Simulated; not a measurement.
# Ga3B2As: what a guessed cell relaxes into, part 2 of 2

Aim: relax a trial structure of Ga3B2As and see where it ends.

DFT PBE, scalar-relativistic, plane waves, PAW. The steps go on from the part before.

## 4. Relaxation on the finer mesh

The end of the coarse run is made exact in the group found at a tolerance of 0.06 Å and reduced to its primitive cell.

File input.yaml:

```yaml
crystal:
  lattice:
    - [3.3485466841, -4.382672993, 0.0]
    - [3.3485466841, 4.382672993, 0.0]
    - [0.0, 0.0, 3.1177686173]
  atoms:
    - { symbol: Ga, position: [0.0, 0.0, 0.0] }
    - { symbol: Ga, position: [0.5, 0.0, 0.5] }
    - { symbol: Ga, position: [0.0, 0.5, 0.5] }
    - { symbol: B, position: [0.2427289139, 0.7572710861, 0.0] }
    - { symbol: B, position: [0.7572710861, 0.2427289139, 0.0] }
    - { symbol: As, position: [0.5, 0.5, 0.0] }
basis:
  ecutwfc: 420
kpoints:
  mp_grid: { grid: [8, 8, 12] }
hamiltonian:
  xc: pbe
scf:
  occupations: { method: gaussian, width: 0.1 }
output:
  forces: true
  stress: true
  eigenvalues: true
relax:
  adjacent_minimum: "off"
  f_tol: 0.01
  max_steps: 80
  cell: { stress_tol: 0.05 }
```

The run is started by

```
> dft run input.yaml --threads 1 --pin off --max-ram 2560MiB --backend cpu --events-out ev --progress --plain --runs-dir out
```

The log of the run:

```text
Warning: RAYON_NUM_THREADS=1 ignored (pool sized by the plan → 1); use --threads N
Engine: dft, x86_64-unknown-linux-gnu
Pseudopotentials: kind: paw
Pseudopotential: Ga, paw, valence charge 13, recommended cutoff 420 eV (normal), Ga.paw
Pseudopotential: B, paw, valence charge 3, recommended cutoff 420 eV (normal), B.paw
Pseudopotential: As, paw, valence charge 15, recommended cutoff 420 eV (normal), As.paw
Functional definition: PBE
  parameter kappa = 0.804
  parameter beta = 0.06672455060314922
  exchange = pbe_x(kappa = kappa, mu = beta*pi^2/3)
  correlation = pbe_c(beta = beta)
Crystal: 6 atoms, lattice volume = 91.510 Å³
Basis set: ecut = 420 eV, 1783 PW (Γ), exchange–correlation on 80×80×48 points (8 copies of the dense FFT grid, shifted against one another)
Bands: 36, of which v1, the nominal top of the filled ones, is band 30 counted from 1 (29 counted from 0)
Symmetry: 8 space group operations
Space group: Cmmm (ITA 65), of the structure as read, at distance tolerance 4.5e-5 Å
k-points: 147 of 768
Non-local potential: Ga, projectors of the file, l = 0: 2, l = 1: 2, l = 2: 3, l = 3: 1
Non-local potential: B, projectors of the file, l = 0: 2, l = 1: 2, l = 2: 1
Non-local potential: As, projectors of the file, l = 0: 2, l = 1: 2, l = 2: 3, l = 3: 1
PAW form: soft (Blöchl's): semilocal exchange-correlation on the pseudo side does not see the compensation charge
PAW one-centre angular grid: Ga, 590 points (default); XC on 64 Gauss nodes
PAW one-centre angular grid: B, 110 points (default); XC on 64 Gauss nodes
PAW one-centre angular grid: As, 590 points (default); XC on 64 Gauss nodes
Initial density: superposition of atomic densities (neutral atoms: chi_scale 0, normalization atom), corrected by the library's trained network
Initial wavefunctions: pseudopotential atomic-orbital guess
Functional: x = pbe(κ = 0.804, μ = 0.2195149727645171), c = pbe(β = 0.06672455060314922)
SCF iter   1: F=—  HF=-16513.318444 eV  |F-HF|=—  |Δ(HF+E_count)|=         —  Δρ=2.59e-3  dr2=7.50e-3  ethr=1.77e-3  ⟨swp⟩=6.7  Hψ=20845  notcnv=0
preconditioner: auto → Kerker (q_TF=auto, 2.543 Å⁻¹)  [metal: Δε(μ)=0.010 eV  Ē_g=13.617 eV  σ=0.100 eV  W_gap=0.06  n_scr=30 (ndim 8)  ℏωp=27.4 eV  f_vac=0.000  D(μ)=2.14/eV (n_scr^D=10)]
SCF iter   2: F=—  HF=-16513.315463 eV  |F-HF|=—  |Δ(HF+E_count)|=   2.98e-3  Δρ=1.29e-3  dr2=2.22e-3  ethr=1.25e-5  ⟨swp⟩=2.0  Hψ=8398  notcnv=0
SCF iter   3: F=—  HF=-16513.315202 eV  |F-HF|=—  |Δ(HF+E_count)|=   2.60e-4  Δρ=8.27e-4  dr2=8.42e-4  ethr=3.71e-6  ⟨swp⟩=2.0  Hψ=8314  notcnv=0
SCF iter   4: F=—  HF=-16513.314888 eV  |F-HF|=—  |Δ(HF+E_count)|=   3.14e-4  Δρ=2.54e-4  dr2=1.21e-4  ethr=1.40e-6  ⟨swp⟩=2.0  Hψ=8662  notcnv=0
SCF iter   5: F=—  HF=-16513.314861 eV  |F-HF|=—  |Δ(HF+E_count)|=   2.67e-5  Δρ=1.44e-4  dr2=1.33e-5  ethr=2.02e-7  ⟨swp⟩=2.0  Hψ=8799  notcnv=0
SCF iter   6: F=—  HF=-16513.314846 eV  |F-HF|=—  |Δ(HF+E_count)|=   1.54e-5  Δρ=5.64e-5  dr2=2.30e-6  ethr=2.22e-8  ⟨swp⟩=2.0  Hψ=7560  notcnv=0
SCF iter   7: F=—  HF=-16513.314845 eV  |F-HF|=—  |Δ(HF+E_count)|=   1.09e-6  Δρ=1.90e-5  dr2=3.05e-7  ethr=3.83e-9  ⟨swp⟩=2.0  Hψ=8779  notcnv=0
SCF iter   8: F=-16513.314844 eV  HF=-16513.314844 eV  |F-HF|=4.55e-9  |Δ(HF+E_count)|=   1.08e-7  Δρ=4.76e-6  dr2=2.26e-8  ethr=1.67e-10  ⟨swp⟩=6.9  Hψ=22080  notcnv=0
SCF 1 converged in 8 iterations: F = -16513.314844 eV  dr2 = 2.26e-8
relax step   1: F+E_penalty+E_count = -16513.31484449 eV  Δ(F+E_penalty+E_count) = +0.000e0 eV  max|allowed force component| = 9.202e-2 eV/Å  Δτ_max = 0.0000 Å  P = -0.222 GPa  Ω = 91.510 Å³  (8 SCF iters, dr2 threshold 1.00e-7 eV, accepted)
Crystal: 6 atoms, lattice volume = 91.372 Å³
Initial density: handed on by an earlier stage of this run
Initial wavefunctions: those handed on with the density
iter 1 solved again at ethr=9.47e-7 eV; its pass at ethr=3.10e-3 eV (dr2=5.68e-4 eV) is discarded
SCF iter   1: F=—  HF=-16513.316728 eV  |F-HF|=—  |Δ(HF+E_count)|=         —  Δρ=6.12e-4  dr2=5.68e-4  ethr=9.47e-7  ⟨swp⟩=2.0  Hψ=24748  notcnv=0
preconditioner: auto → Kerker (q_TF=auto, 2.544 Å⁻¹)  [metal: Δε(μ)=0.018 eV  Ē_g=13.584 eV  σ=0.100 eV  W_gap=0.10  n_scr=30 (ndim 8)  ℏωp=27.5 eV  f_vac=0.000  D(μ)=1.97/eV (n_scr^D=8)]
SCF iter   2: F=—  HF=-16513.316636 eV  |F-HF|=—  |Δ(HF+E_count)|=   9.16e-5  Δρ=3.31e-4  dr2=1.41e-4  ethr=9.46e-7  ⟨swp⟩=1.6  Hψ=5504  notcnv=0
SCF iter   3: F=—  HF=-16513.316600 eV  |F-HF|=—  |Δ(HF+E_count)|=   3.62e-5  Δρ=1.01e-4  dr2=1.08e-5  ethr=2.36e-7  ⟨swp⟩=3.0  Hψ=9878  notcnv=0
SCF iter   4: F=—  HF=-16513.316596 eV  |F-HF|=—  |Δ(HF+E_count)|=   3.96e-6  Δρ=4.16e-5  dr2=1.96e-6  ethr=1.81e-8  ⟨swp⟩=2.0  Hψ=9654  notcnv=0
SCF iter   5: F=-16513.316595 eV  HF=-16513.316595 eV  |F-HF|=1.50e-7  |Δ(HF+E_count)|=   5.10e-7  Δρ=1.37e-5  dr2=2.60e-7  ethr=8.82e-10  ⟨swp⟩=5.1  Hψ=21840  notcnv=0
SCF 2 converged in 5 iterations: F = -16513.316595 eV  dr2 = 2.60e-7
relax step   2: F+E_penalty+E_count = -16513.31659514 eV  Δ(F+E_penalty+E_count) = -1.751e-3 eV  max|allowed force component| = 5.791e-2 eV/Å  Δτ_max = 0.0041 Å  P = -0.097 GPa  Ω = 91.372 Å³  energy of the carried Pulay correction = +6.871e-5 eV  (5 SCF iters, dr2 threshold 5.29e-7 eV, accepted)
Crystal: 6 atoms, lattice volume = 91.293 Å³
Basis set: ecut = 420 eV, 1775 PW (Γ), exchange–correlation on 80×80×48 points (8 copies of the dense FFT grid, shifted against one another)
iter 1 solved again at ethr=8.63e-7 eV; its pass at ethr=3.10e-3 eV (dr2=5.18e-4 eV) is discarded
SCF iter   1: F=—  HF=-16513.317424 eV  |F-HF|=—  |Δ(HF+E_count)|=         —  Δρ=6.45e-4  dr2=5.51e-4  ethr=8.63e-7  ⟨swp⟩=2.0  Hψ=24608  notcnv=0
preconditioner: auto → Kerker (q_TF=auto, 2.544 Å⁻¹)  [metal: Δε(μ)=0.007 eV  Ē_g=13.591 eV  σ=0.100 eV  W_gap=0.04  n_scr=30 (ndim 8)  ℏωp=27.5 eV  f_vac=0.000  D(μ)=1.97/eV (n_scr^D=8)]
SCF iter   2: F=—  HF=-16513.317327 eV  |F-HF|=—  |Δ(HF+E_count)|=   9.74e-5  Δρ=3.75e-4  dr2=1.77e-4  ethr=8.63e-7  ⟨swp⟩=1.3  Hψ=5353  notcnv=0
SCF iter   3: F=—  HF=-16513.317269 eV  |F-HF|=—  |Δ(HF+E_count)|=   5.77e-5  Δρ=9.16e-5  dr2=8.47e-6  ethr=2.95e-7  ⟨swp⟩=2.0  Hψ=8519  notcnv=0
SCF iter   4: F=—  HF=-16513.317265 eV  |F-HF|=—  |Δ(HF+E_count)|=   4.45e-6  Δρ=4.33e-5  dr2=1.76e-6  ethr=1.41e-8  ⟨swp⟩=2.0  Hψ=9684  notcnv=0
SCF iter   5: F=—  HF=-16513.317264 eV  |F-HF|=—  |Δ(HF+E_count)|=   4.89e-7  Δρ=1.64e-5  dr2=2.97e-7  ethr=2.94e-9  ⟨swp⟩=2.0  Hψ=8772  notcnv=0
SCF iter   6: F=-16513.317264 eV  HF=-16513.317264 eV  |F-HF|=6.45e-8  |Δ(HF+E_count)|=   2.09e-8  Δρ=5.62e-6  dr2=4.23e-8  ethr=3.97e-10  ⟨swp⟩=4.1  Hψ=19139  notcnv=0
SCF 3 converged in 6 iterations: F = -16513.317264 eV  dr2 = 4.23e-8
relax step   3: F+E_penalty+E_count = -16513.31726440 eV  Δ(F+E_penalty+E_count) = -6.693e-4 eV  max|allowed force component| = 7.165e-3 eV/Å  Δτ_max = 0.0065 Å  P = +0.016 GPa  Ω = 91.293 Å³  energy of the carried Pulay correction = +1.075e-4 eV  (6 SCF iters, dr2 threshold 2.38e-7 eV, accepted)
Crystal: 6 atoms, lattice volume = 91.299 Å³
iter 1 solved again at ethr=8.93e-9 eV; its pass at ethr=3.10e-3 eV (dr2=5.36e-6 eV) is discarded
SCF iter   1: F=—  HF=-16513.317299 eV  |F-HF|=—  |Δ(HF+E_count)|=         —  Δρ=6.28e-5  dr2=5.47e-6  ethr=8.93e-9  ⟨swp⟩=2.0  Hψ=24430  notcnv=0
preconditioner: auto → Kerker (q_TF=auto, 2.544 Å⁻¹)  [metal: Δε(μ)=0.020 eV  Ē_g=13.592 eV  σ=0.100 eV  W_gap=0.11  n_scr=30 (ndim 8)  ℏωp=27.5 eV  f_vac=0.000  D(μ)=1.97/eV (n_scr^D=8)]
SCF iter   2: F=—  HF=-16513.317288 eV  |F-HF|=—  |Δ(HF+E_count)|=   1.06e-5  Δρ=3.92e-5  dr2=2.02e-6  ethr=8.93e-9  ⟨swp⟩=1.1  Hψ=5317  notcnv=0
SCF iter   3: F=—  HF=-16513.317288 eV  |F-HF|=—  |Δ(HF+E_count)|=   2.82e-7  Δρ=1.27e-5  dr2=2.06e-7  ethr=3.37e-9  ⟨swp⟩=2.0  Hψ=9616  notcnv=0
SCF iter   4: F=—  HF=-16513.317288 eV  |F-HF|=—  |Δ(HF+E_count)|=   1.37e-7  Δρ=3.74e-6  dr2=1.35e-8  ethr=3.44e-10  ⟨swp⟩=2.0  Hψ=9683  notcnv=0
SCF iter   5: F=-16513.317288 eV  HF=-16513.317288 eV  |F-HF|=2.97e-9  |Δ(HF+E_count)|=  9.39e-10  Δρ=1.49e-6  dr2=2.24e-9  ethr=2.03e-11  ⟨swp⟩=4.0  Hψ=19036  notcnv=0
SCF 4 converged in 5 iterations: F = -16513.317288 eV  dr2 = 2.24e-9
relax step   4: F+E_penalty+E_count = -16513.31728777 eV  Δ(F+E_penalty+E_count) = -2.338e-5 eV  max|allowed force component| = 5.769e-3 eV/Å  Δτ_max = 0.0007 Å  P = +0.011 GPa  Ω = 91.299 Å³  energy of the carried Pulay correction = +1.047e-4 eV  (5 SCF iters, dr2 threshold 1.22e-8 eV, accepted)
Initial wavefunctions: pseudopotential atomic-orbital guess (no wavefunctions were taken with the density)
iter 1 solved again at ethr=2.48e-7 eV; its pass at ethr=3.10e-3 eV (dr2=1.49e-4 eV) is discarded
SCF iter   1: F=—  HF=-16513.317100 eV  |F-HF|=—  |Δ(HF+E_count)|=         —  Δρ=1.27e-4  dr2=3.19e-7  ethr=2.48e-7  ⟨swp⟩=2.2  Hψ=31422  notcnv=0
SCF iter   2: F=—  HF=-16513.317153 eV  |F-HF|=—  |Δ(HF+E_count)|=   5.28e-5  Δρ=6.45e-5  dr2=8.39e-8  ethr=5.32e-10  ⟨swp⟩=2.2  Hψ=8487  notcnv=0
SCF iter   3: F=—  HF=-16513.317175 eV  |F-HF|=—  |Δ(HF+E_count)|=   2.15e-5  Δρ=3.09e-6  dr2=9.34e-10  ethr=1.40e-10  ⟨swp⟩=1.8  Hψ=6385  notcnv=0
SCF iter   4: F=—  HF=-16513.317175 eV  |F-HF|=—  |Δ(HF+E_count)|=   4.33e-8  Δρ=5.11e-7  dr2=1.79e-10  ethr=1.00e-12  ⟨swp⟩=5.4  Hψ=23644  notcnv=0
SCF iter   5: F=—  HF=-16513.317175 eV  |F-HF|=—  |Δ(HF+E_count)|=  1.82e-11  Δρ=2.36e-7  dr2=4.07e-11  ethr=1.00e-12  ⟨swp⟩=4.1  Hψ=19136  notcnv=0
SCF iter   6: F=-16513.317175 eV  HF=-16513.317175 eV  |F-HF|=2.18e-11  |Δ(HF+E_count)|=  1.82e-11  Δρ=1.11e-7  dr2=1.01e-11  ethr=1.00e-12  ⟨swp⟩=4.0  Hψ=18554  notcnv=0
SCF 5 converged in 6 iterations: F = -16513.317175 eV  dr2 = 1.01e-11
relax step   5: F+E_penalty+E_count = -16513.31717457 eV  Δ(F+E_penalty+E_count) = +1.132e-4 eV  max|allowed force component| = 5.753e-3 eV/Å  Δτ_max = 0.0000 Å  P = +0.011 GPa  Ω = 91.299 Å³  stress off target by 3.88e-2 GPa  SCF on the basis re-selected at this cell (its energy is not comparable with the rows above)  (6 SCF iters)
basis re-selected at this cell: Δ(F+E_penalty+E_count) = +1.132e-4 eV, ΔP = -0.001 GPa vs the last step (what re-selecting the basis moved, of the pressure what is left beyond the Pulay correction that the steps carried, after the strain that the cell walked since its last selection, with what the two solves' SCF thresholds leave and, on support functions, any second-order correction that the steps lacked; it is no measure of the basis error at this ecutwfc). This SCF's stress stands 3.88e-2 GPa from its target on what of the cell is left free (relax.cell.stress_tol is 5.00e-2 GPa) and its largest allowed force component is 5.75e-3 eV/Å (relax.f_tol is 1.00e-2 eV/Å): within both
SCF converged after 6 iterations
Free energy (F): -16513.317175 eV
Harris-Foulkes:  -16513.317175 eV  (|F-HF|=2.18e-11)
Internal energy: -16513.307340 eV  (E = F + TS)
E sigma→0 (E₀):  -16513.312257 eV
Entropy (-TS):   -0.009835 eV (-1.639 meV/atom)
Fermi energy:    9.948674 eV
--- Per-component energies (eV) ---
  E_band       = -307.927533
  E_kinetic    = 536.571084
  E_local      = -7121.375170  (includes V_loc(G=0)·N_el)
  E_nonlocal   = 624.262392
  E_hartree    = 3487.630526
  E_xc         = -348.942214
  E_vxc        = -326.820981  (∫ρ·V_xc dr)
  E_paw        = -7952.149814  (= ΣΔE_a)
  E_vpaw       = -995.825621  (= ΣTr[D̂ρ^β])
  E_aug_tail   = -0.000326  (compensation charges beyond the density's cutoff)
  E_ewald      = -5739.303818
  E_smearing   = -0.009835  (= −TS)
  E_closure    = -0.000000  (closes the sum)
  Σ components = -16513.317175   (vs F -16513.317175, Δ=0.00e0)
--- Forces (eV/Å), atoms counted from 1 ---
  atom   1  Ga     0.00000000     0.00000000     0.00000000
  atom   2  Ga     0.00000000     0.00000000     0.00000000
  atom   3  Ga     0.00000000     0.00000000     0.00000000
  atom   4  B      0.00000000     0.00575315     0.00000000
  atom   5  B      0.00000000    -0.00575315     0.00000000
  atom   6  As     0.00000000     0.00000000     0.00000000
  max |Σ_I F_I| component: 8.67e-19 eV/Å
--- Stress (GPa, compression-positive) ---
        0.009607       0.000000       0.000000
        0.000000       0.038783       0.000000
        0.000000       0.000000      -0.016340
  P = ⅓ Tr σ = 0.0107 GPa (0.107 kbar)
--- Band table (eV; the first three rows and the last of 147) ---
  k-point 0: bands = ["-25.9120", "-25.8956", "-25.8608", "-25.8449", "-25.8441", "-5.1356", "-5.0512", "-4.9597", "-4.9582", "-4.9241", "-4.8757", "-4.8624", "-4.8117", "-4.7644", "-4.7461", "-4.7198", "-4.7138", "-4.6947", "-4.6760", "-4.6610", "-3.1601", "0.7254", "1.2622", "2.6671", "4.6605", "5.2353", "5.5490", "8.6590", "9.7730", "11.9002", "12.5793", "13.7249", "14.4234", "14.8534", "14.9589", "15.9532"]
  k-point 1: bands = ["-25.9111", "-25.8960", "-25.8607", "-25.8453", "-25.8436", "-5.1268", "-5.0432", "-4.9630", "-4.9540", "-4.9270", "-4.8697", "-4.8534", "-4.8075", "-4.7614", "-4.7566", "-4.7256", "-4.7141", "-4.7053", "-4.6845", "-4.6579", "-3.0746", "0.7996", "1.3670", "2.7630", "4.7509", "5.3056", "5.6546", "8.7670", "8.9311", "11.8412", "12.3144", "13.0021", "14.4948", "14.8691", "15.1195", "15.2855"]
  k-point 2: bands = ["-25.9087", "-25.8971", "-25.8606", "-25.8464", "-25.8421", "-5.1039", "-5.0211", "-4.9721", "-4.9435", "-4.9347", "-4.8562", "-4.8294", "-4.7988", "-4.7871", "-4.7482", "-4.7415", "-4.7315", "-4.7154", "-4.7076", "-4.6473", "-2.8186", "1.0170", "1.6755", "3.0528", "5.0136", "5.4786", "5.9669", "7.4593", "9.0833", "10.4527", "11.6068", "12.8621", "13.0701", "14.2467", "14.7724", "14.8853"]
  k-point 146: bands = ["-25.9016", "-25.8999", "-25.8602", "-25.8507", "-25.8352", "-5.1330", "-5.0323", "-5.0101", "-4.9867", "-4.9476", "-4.8709", "-4.8343", "-4.7971", "-4.7743", "-4.7618", "-4.7329", "-4.7130", "-4.7076", "-4.6313", "-4.5670", "-0.3280", "1.6209", "3.0942", "3.3934", "4.4984", "4.7702", "5.7403", "6.3783", "7.2512", "9.6409", "10.7529", "11.0686", "11.9502", "14.1691", "14.7851", "15.0358"]
--- Relaxed structure (4 steps of the walk, 4 accepted, 1 SCFs on fresh bases) ---
  F+E_penalty+E_count = -16513.31717457 eV   max|allowed force component| = 5.753e-3 eV/Å   (the final SCF, on the basis selected at the relaxed cell)
  cell:  # Å, volume = 91.2990 Å³
    - [3.327251588257579, -4.373516806451222, 0.0]
    - [3.327251588257579, 4.373516806451222, 0.0]
    - [0.0, 0.0, 3.1370359145355486]
  atoms:
    - { symbol: Ga, position: [2.0615314257934838e-21, -2.0615314257934763e-21, 0.0] }
    - { symbol: Ga, position: [0.5, 0.0, 0.5] }
    - { symbol: Ga, position: [0.0, 0.5, 0.5] }
    - { symbol: B, position: [0.24144217617837782, 0.7585578238216222, 0.0] }
    - { symbol: B, position: [0.7585578238216222, 0.24144217617837782, 0.0] }
    - { symbol: As, position: [0.5, 0.5, 0.0] }
```

Run time: 2 min. Hardware: 1 thread of Intel Xeon at 2.70GHz, shared host; peak memory 0.67 GiB.

Step by step:

```
step  E - E(step 1) (eV/cell)  largest force component (eV/Å)  pressure (GPa)  volume (Å³)
   1                   0.0000                          0.0920           -0.22        91.51
   2                  -0.0018                          0.0579           -0.10        91.37
   3                  -0.0024                          0.0072            0.02        91.29
   4                  -0.0024                          0.0058            0.01        91.30
   5                  -0.0023                          0.0058            0.01        91.30
```

Step 1 is the start. Step 5 repeats the geometry before it on a plane-wave basis chosen anew for that cell, so its energy need not be comparable with the rows above.

Lengths and angles in the start's conventional setting:

|  | before | after | change |
| --- | --- | --- | --- |
| a (Å) | 6.697 | 6.655 | -0.6 % |
| b (Å) | 8.765 | 8.747 | -0.2 % |
| c (Å) | 3.118 | 3.137 | +0.6 % |
| volume (Å³/atom) | 15.25 | 15.22 | -0.2 % |
| shortest distance (Å) | 2.128 | 2.112 | -0.7 % |
| space group (0.01 Å) | Cmmm | Cmmm | same |

The run keeps the 8 symmetry operations of the start, so it could not have lowered the symmetry.

## 5. A further run, with the input changed

input.yaml, as its differences from that of step 4:

```diff
@@ -13,3 +13,3 @@
 basis:
-  ecutwfc: 420
+  ecutwfc: "20 eV"
 kpoints:
@@ -20,6 +20,7 @@
   occupations: { method: gaussian, width: 0.1 }
+  max_iter: 60
 output:
   forces: true
+  eigenvalues: true
   stress: true
-  eigenvalues: true
 relax:
```

The run is started by

```
> dft run input.yaml --threads 1 --pin off --max-ram 2560MiB --backend cpu --events-out ev --progress --plain --runs-dir out
```

The log of the run:

```text
Error: inconsistent input (basis.ecutwfc, kpoints): the smallest per-k basis holds n_pw = 11 plane waves (k-point 0, counted from 0 among those solved) but the deck needs at least 31 band(s) per channel, and no run solves more bands than the smallest per-k basis has plane waves; raise basis.ecutwfc until the smallest per-k basis, which caps the automatic band count, holds at least 31 plane waves
```

It took 0.13 s on 1 thread of Intel Xeon at 2.70GHz, shared host; peak memory 0.083 GiB.

## 6. Reading the log

The run ended at the input check. It says: «inconsistent input (basis.ecutwfc, kpoints): the smallest per-k basis holds n_pw = 11 plane waves (k-point 0, counted from 0 among those solved) but the deck needs at least 31 band(s) per channel ...»

In the input, basis.ecutwfc is 20 eV. With so few plane waves the basis is incomplete by a wide margin. At this value the smallest basis holds 11 plane waves, fewer than the 31 bands to be solved.

The cure: set basis.ecutwfc to 420.

## 7. Outcome

This closing draws on all 2 parts. Changes of volume or cell count from the first structure of part 1.

| quantity | value |
| --- | --- |
| symmetry at the end (tolerance 0.05 Å) | space group Cmmm (No. 65) |
| conventional cell | a = 6.655 Å, b = 8.747 Å, c = 3.137 Å, α = 90.00°, β = 90.00°, γ = 90.00° |
| volume | 15.22 Å³/atom |
| energy over the elements | +0.62 eV/atom |
| gap on the mesh | none (metal) |

The space group Cmmm (No. 65) is kept, and the volume per atom grows by 12.9 % from the first guess. With a positive formation energy it can't be a ground state. No finished test with a distortion of lower symmetry is shown, so the end may be a saddle point.
